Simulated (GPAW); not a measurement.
# HfB (Fm-3m) in GPAW: notebook, part 2 of 2

GPAW 26.7.0. Earlier steps stand in the parts before.

## Step 4: Relaxation of cell and atoms, PBEsol+D3

The input, run.py:

```python
from ase import Atoms
from ase.calculators.mixing import SumCalculator
from ase.filters import FrechetCellFilter
from ase.io import write
from ase.optimize import BFGS
from dftd3.ase import DFTD3
from gpaw import GPAW, PW, setup_paths

setup_paths.insert(0, '.')

atoms = Atoms(['Hf', 'B'],
              cell=[[0.0, 2.31, 2.31],
                    [2.31, 0.0, 2.31],
                    [2.31, 2.31, 0.0]],
              scaled_positions=[[0.5, 0.5, 0.5],
                                [0.0, 0.0, 0.0]],
              pbc=True)

calc = GPAW(mode=PW(800),
            xc='PBEsol',
            kpts={'size': (10, 10, 10), 'gamma': True},
            occupations={'name': 'fermi-dirac', 'width': 0.05},
            nbands=17,
            convergence={'density': 1e-05, 'forces': 0.0001},
            maxiter=150,
            txt='gpaw.txt')
atoms.calc = SumCalculator([calc, DFTD3(method='pbesol', damping='d3zero')])
opt = BFGS(FrechetCellFilter(atoms), trajectory='relax.traj', logfile='-')
done = opt.run(fmax=0.02, steps=60)
calc.write('gs.gpw')
write('result.traj', atoms)
print('Converged:', done)
print('Cell:', atoms.cell.cellpar().round(4))
print('Volume:', round(atoms.get_volume(), 4))
print(atoms.get_scaled_positions().round(5))
```

Potentials or basis: PAW data sets generated in the run's folder for this functional, pw.

Run with:

```sh
$ gpaw-setup -f PBEsol B Hf
$ OMP_NUM_THREADS=1 python run.py
```

gpaw.txt:

```text
__  _  _
 | _ |_)|_||  |
 |__||  | ||/\| - 26.7.0

Input parameters:
  mode=PW(ecut=800.0),
  convergence={'density': 1e-05, 'forces': 0.0001},
  kpts=MonkhorstPack(size=(10, 10, 10), gamma=True),
  maxiter=150,
  nbands=17,
  occupations=Occupations(name='fermi-dirac', width=0.05),
  xc=XC(name='PBEsol')

Diagonalizing LCAO Hamiltonian
Converting LCAO to pw mode

               Hf

       B

Atoms  # Å, Bohr magnetons
|   | symbol |        x |        y |        z |    initial magnetic moments |
|---|--------|----------|----------|----------|-----------------------------|
| 0 |     Hf | 2.310000 | 2.310000 | 2.310000 | ( 0.0000,  0.0000,  0.0000) |
| 1 |      B | 0.000000 | 0.000000 | 0.000000 | ( 0.0000,  0.0000,  0.0000) |

Unit cell  # Å
| periodic |        x |        y |        z |  lengths |    angles |
|----------|----------|----------|----------|----------|-----------|
|      yes | 0.000000 | 2.310000 | 2.310000 | 3.266833 | 60.000000 |
|      yes | 2.310000 | 0.000000 | 2.310000 | 3.266833 | 60.000000 |
|      yes | 2.310000 | 2.310000 | 0.000000 | 3.266833 | 60.000000 |

Number of symmetries: 48
Symmetry operations  # r_c * U_cc + t_c -> r_c
|    | kind |            matrix            |
|----|------|------------------------------|
|  0 |  σ   |  1, 0, 0,  1, 0,-1,  1,-1, 0 |
[... 800 lines left out ...]
| 0 |     Hf |  2.386720 | 2.386720 | 2.386720 | ( 0.0000,  0.0000,  0.0000) |
| 1 |      B | -0.000000 | 0.000000 | 0.000000 | ( 0.0000,  0.0000,  0.0000) |

Unit cell  # Å
| periodic |        x |        y |         z |  lengths |    angles |
|----------|----------|----------|-----------|----------|-----------|
|      yes | 0.000000 | 2.386720 |  2.386720 | 3.375332 | 60.000000 |
|      yes | 2.386720 | 0.000000 |  2.386720 | 3.375332 | 60.000000 |
|      yes | 2.386720 | 2.386720 | -0.000000 | 3.375332 | 60.000000 |

Number of symmetries: 48
Symmetry operations  # r_c * U_cc + t_c -> r_c
|    | kind |            matrix            |
|----|------|------------------------------|
|  0 |  σ   |  1, 0, 0,  1, 0,-1,  1,-1, 0 |
|  1 |  C2  |  1, 0, 0,  1,-1, 0,  1, 0,-1 |
|  2 |  E   |  1, 0, 0,  0, 1, 0,  0, 0, 1 |
|  3 |  σ   |  1, 0, 0,  0, 0, 1,  0, 1, 0 |
|  4 |  C4  |  1, 0,-1,  1, 0, 0,  1,-1, 0 |
|  5 |  S6  |  1, 0,-1,  1,-1, 0,  1, 0, 0 |
|  6 |  σ   |  1, 0,-1,  0, 1,-1,  0, 0,-1 |
|  7 |  C3  |  1, 0,-1,  0, 0,-1,  0, 1,-1 |
|  8 |  S6  |  1,-1, 0,  1, 0, 0,  1, 0,-1 |
[... 173 lines left out ...]
SCF iterations
|iter     | |      energy | eigst |  dens |force |
|---------|-|-------------|-------|-------|------|
|iter:   1| |  -16.001249 | -2.54 |       |      |
|iter:   2| |  -16.001163 | -5.44 | -2.71 |      |
|iter:   3| |  -16.000772c| -4.66 | -2.75 |      |
|iter:   4| |  -16.000783c| -6.12 | -3.46 |      |
|iter:   5| |  -16.000786c| -7.31 | -4.04 |      |
|iter:   6| |  -16.000787c| -8.14c| -4.31 |      |
|iter:   7| |  -16.000787c| -9.29c| -5.53c|      |
|iter:   8| |  -16.000787c|-10.01c| -5.93c|-29.36c|

Converged in 8 steps
Energy contributions relative to reference atoms: (reference = -410428.232663)

Energy contributions:
  Kinetic:          18.405542
  Coulomb:         -17.102958
  Zero:             -0.475577
  External:          0.000000
  Xc:              -16.820569
  Entropy:          -0.014450
  Spinorbit:         0.000000
  ----------------------------
  Free energy:     -16.008012
  Extrapolated:    -16.000787
[... 26 lines left out ...]
Stress tensor  # eV/Ang^3
|         x |         y |         z |
|-----------|-----------|-----------|
| -0.018247 |  0.000000 |  0.000000 |
|  0.000000 | -0.018247 |  0.000000 |
|  0.000000 |  0.000000 | -0.018247 |

Forces  # eV/Ang
|        x |        y |        z |
|----------|----------|----------|
| -0.00000 |  0.00000 | -0.00000 |  # Hf   0
|  0.00000 | -0.00000 |  0.00000 |  # B    1

# Writing to gs.gpw (mode='')
```

Wall time 70 s (1 thread of Arm Neoverse V2, shared host); peak memory 0.23 GiB.

What came out:

```yaml
Free_energy: -16.4372 eV
Relaxed_volume: 13.60 Å³/atom
Relaxed_cell: a = 3.375 Å, b = 3.375 Å, c = 3.375 Å, α = 60.00°, β = 60.00°, γ = 60.00°
Space_group_after_relaxing_to_0.05_Å: Fm-3m (No. 225)
Energy_gained_by_relaxing: 81.1 meV/atom
Ionic_steps: 4
Pressure_after_relaxing: 0.1 GPa
Band_gap_on_the_k_mesh: none (metal or under the smearing width)
Dispersion_energy_per_atom: -0.215 eV
```

The path:
```tsv
step	energy change (eV)	largest force (eV/Å)	pressure (GPa)	volume (Å³)
1	0.0000	0.0000	22.08	24.65
2	-0.0991	0.0000	12.97	25.57
3	-0.1617	0.0000	0.97	27.06
4	-0.1622	0.0000	0.05	27.19
```

Final structure:
```yaml
crystal:
  lattice:
    - [0.00000, 2.38672, 2.38672]
    - [2.38672, 0.00000, 2.38672]
    - [2.38672, 2.38672, 0.00000]
  atoms:
    - { symbol: Hf, position: [0.50000, 0.50000, 0.50000] }
    - { symbol: B, position: [0.00000, 0.00000, 0.00000] }
```

Levels at points of the mesh, in eV from the Fermi level:
```csv
k point,band 6,band 7,band 8,band 9,band 10,band 11
"(0.00, 0.00, 0.00)",2.07,2.07,2.07,3.76,3.76,3.76
"(0.50, 0.50, 0.00)",-1.16,-0.88,2.10,2.10,5.63,7.04
"(0.50, 0.50, 0.50)",-4.32,-1.18,-1.18,5.86,5.86,6.76
```

Caveat: the real-space grid changes only in steps as the cell moves; pairwise dispersion overbinds metals, which lowers pressure and volume.

## Step 5: Relaxation of cell and atoms, PBEsol+D3(BJ)

run.py, as its differences from that of step 4:

```diff
@@ -26,3 +26,3 @@
             txt='gpaw.txt')
-atoms.calc = SumCalculator([calc, DFTD3(method='pbesol', damping='d3zero')])
+atoms.calc = SumCalculator([calc, DFTD3(method='pbesol', damping='d3bj')])
 opt = BFGS(FrechetCellFilter(atoms), trajectory='relax.traj', logfile='-')
```

Run with:

```sh
$ gpaw-setup -f PBEsol B Hf
$ OMP_NUM_THREADS=1 python run.py
```

It took 70 s on 1 thread of Arm Neoverse V2, shared host; peak memory 0.23 GiB.

Results (log left out):

* Free energy: -16.7475 eV
* Relaxed volume: 13.49 Å³/atom
* Relaxed cell: a = 3.366 Å, b = 3.366 Å, c = 3.366 Å, α = 60.00°, β = 60.00°, γ = 60.00°
* Space group after relaxing (to 0.05 Å): Fm-3m (No. 225)
* Energy gained by relaxing: 68.3 meV/atom
* Ionic steps: 4
* Pressure after relaxing: 0.0 GPa
* Band gap on the k mesh: none (metal or under the smearing width)
* Dispersion energy per atom: -0.372 eV

Step by step:
```tsv
step	energy change (eV)	largest force (eV/Å)	pressure (GPa)	volume (Å³)
1	0.0000	0.0000	20.27	24.65
2	-0.0836	0.0000	11.95	25.49
3	-0.1363	0.0000	0.85	26.86
4	-0.1366	0.0000	0.04	26.97
```

Final structure:
```cif
data_structure
_symmetry_space_group_name_H-M 'P 1'
_symmetry_Int_Tables_number 1
_cell_length_a 3.3662
_cell_length_b 3.3662
_cell_length_c 3.3662
_cell_angle_alpha 60.000
_cell_angle_beta 60.000
_cell_angle_gamma 60.000
_cell_volume 26.97
loop_
_atom_site_label
_atom_site_type_symbol
_atom_site_fract_x
_atom_site_fract_y
_atom_site_fract_z
_atom_site_occupancy
Hf1 Hf 0.50000 0.50000 0.50000 1
B1 B 0.00000 0.00000 0.00000 1
```

Levels at points of the mesh, in eV from the Fermi level:
| k point | band 5 | band 6 | band 7 | band 8 | band 9 | band 10 | band 11 | band 12 |
| --- | --- | --- | --- | --- | --- | --- | --- | --- |
| (0.00, 0.00, 0.00) | -9.22 | 2.07 | 2.07 | 2.07 | 3.79 | 3.79 | 3.79 | 3.88 |
| (0.50, 0.50, 0.00) | -6.43 | -1.14 | -0.90 | 2.12 | 2.12 | 5.68 | 7.10 | 7.10 |
| (0.50, 0.50, 0.50) | -4.73 | -4.29 | -1.19 | -1.19 | 5.91 | 5.91 | 6.83 | 8.03 |

Caveat: the real-space grid changes only in steps as the cell moves; pairwise dispersion overbinds metals, which lowers pressure and volume.

## Step 6: Relaxation of cell and atoms, PBEsol+D3(BJ)+ATM

run.py, as its differences from that of step 5:

```diff
@@ -26,3 +26,3 @@
             txt='gpaw.txt')
-atoms.calc = SumCalculator([calc, DFTD3(method='pbesol', damping='d3bj')])
+atoms.calc = SumCalculator([calc, DFTD3(damping='d3bj', params_tweaks=dict(method='pbesol', atm=True))])
 opt = BFGS(FrechetCellFilter(atoms), trajectory='relax.traj', logfile='-')
```

Potentials or basis: PAW data sets generated in the run's folder for this functional, pw.

Run with:

```sh
$ gpaw-setup -f PBEsol B Hf
$ OMP_NUM_THREADS=1 python run.py
```

Wall time 72 s (1 thread of Arm Neoverse V2, shared host); peak memory 0.25 GiB.

It converged, with:

```
Free energy                            : -16.6906 eV
Relaxed volume                         : 13.53 Å³/atom
Relaxed cell                           : a = 3.370 Å, b = 3.370 Å, c = 3.370 Å, α = 60.00°, β = 60.00°, γ = 60.00°
Space group after relaxing (to 0.05 Å) : Fm-3m (No. 225)
Energy gained by relaxing              : 74.1 meV/atom
Ionic steps                            : 4
Pressure after relaxing                : 0.0 GPa
Band gap on the k mesh                 : none (metal or under the smearing width)
Dispersion energy per atom             : -0.343 eV
```

The path:
```tsv
step	energy change (eV)	largest force (eV/Å)	pressure (GPa)	volume (Å³)
1	0.0000	0.0000	21.15	24.65
2	-0.0909	0.0000	12.41	25.53
3	-0.1477	0.0000	0.92	26.94
4	-0.1481	0.0000	0.05	27.07
```

Final structure:
```
Hf B
1.0
     0.00000    2.38306    2.38306
     2.38306    0.00000    2.38306
     2.38306    2.38306    0.00000
Hf B
1 1
Cartesian
  2.3831 2.3831 2.3831
  0.0000 0.0000 0.0000
```

Levels at points of the mesh, in eV from the Fermi level:
```tsv
k point	band 6	band 7	band 8	band 9	band 10	band 11
(0.00, 0.00, 0.00)	2.07	2.07	2.07	3.78	3.78	3.78
(0.50, 0.50, 0.00)	-1.15	-0.89	2.11	2.11	5.65	7.07
(0.50, 0.50, 0.50)	-4.30	-1.19	-1.19	5.89	5.89	6.80
```

Caveat: the real-space grid changes only in steps as the cell moves; pairwise dispersion overbinds metals, which lowers pressure and volume. The run has no spin-orbit coupling, so splittings on Hf are missing.

## Step 7: The runs side by side

```tsv
level	gap on the mesh (eV)	pressure (GPa)	relaxed volume (Å³/atom)
PBEsol	none	0.1	13.80
PBEsol+D3	none	0.1	13.60
PBEsol+D3(BJ)	none	0.0	13.49
PBEsol+D3(BJ)+ATM	none	0.0	13.53
```

Alike in all rows: task relaxation of cell and atoms; potentials or basis PAW data sets generated in the run's folder for this functional, pw; no spin polarisation; cell relaxed; k mesh 10 × 10 × 10; cutoff (eV) 800; smearing fermi-dirac 0.05 eV.

Caveats: the real-space grid changes only in steps as the cell moves; pairwise dispersion overbinds metals, which lowers pressure and volume (some runs).

Total energies depend on the potentials used, so only differences within one code and one set of settings carry meaning.
